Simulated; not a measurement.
HfTeSe: equation of state with LDA

HfTeSe:

```
Hf Te Se
1.0
     3.88401    0.00000    0.00000
    -1.94201    3.36365    0.00000
     0.00000    0.00000    6.76958
Hf Te Se
1 1 1
Direct
  0.00000 0.00000 0.98177
  0.66667 0.33333 0.25072
  0.33333 0.66667 0.76752
```

The cell comes from a database or a generator and needn't be the stable form of this composition.

```json
{
 "Program": "unnamed code",
 "Task": "equation of state",
 "Functional": "LDA",
 "Potentials or basis": "all-electron LAPW, scalar-relativistic",
 "Basis error allowed": "0.002 eV/atom",
 "k mesh": "8 × 8 × 4",
 "Occupations": "fermi-dirac, width 0.05 eV",
 "Spin": "no spin polarisation"
}
```

The equilibrium volume is 27.87 Å³/atom. The bulk modulus at fixed shape and positions is 75 GPa and the pressure derivative of the bulk modulus is 4.2.

Energy against volume, from the lowest point:
```
volume (Å³/atom)  energy (meV/atom)
          27.712               0.00
          28.301               1.32
          28.891               8.05
          29.480              19.65
          30.070              35.59
          30.660              55.42
          31.249              78.77
```

All runs of the series together: 3.8 min on 2 threads of Arm Neoverse V2, with other jobs on the host.

Caveat: the cell was scaled at fixed shape and fractional positions, which overstates the stiffness of a crystal with free parameters, most of all of layers and chains. The run has no spin-orbit coupling, so splittings on Hf, Te are missing.
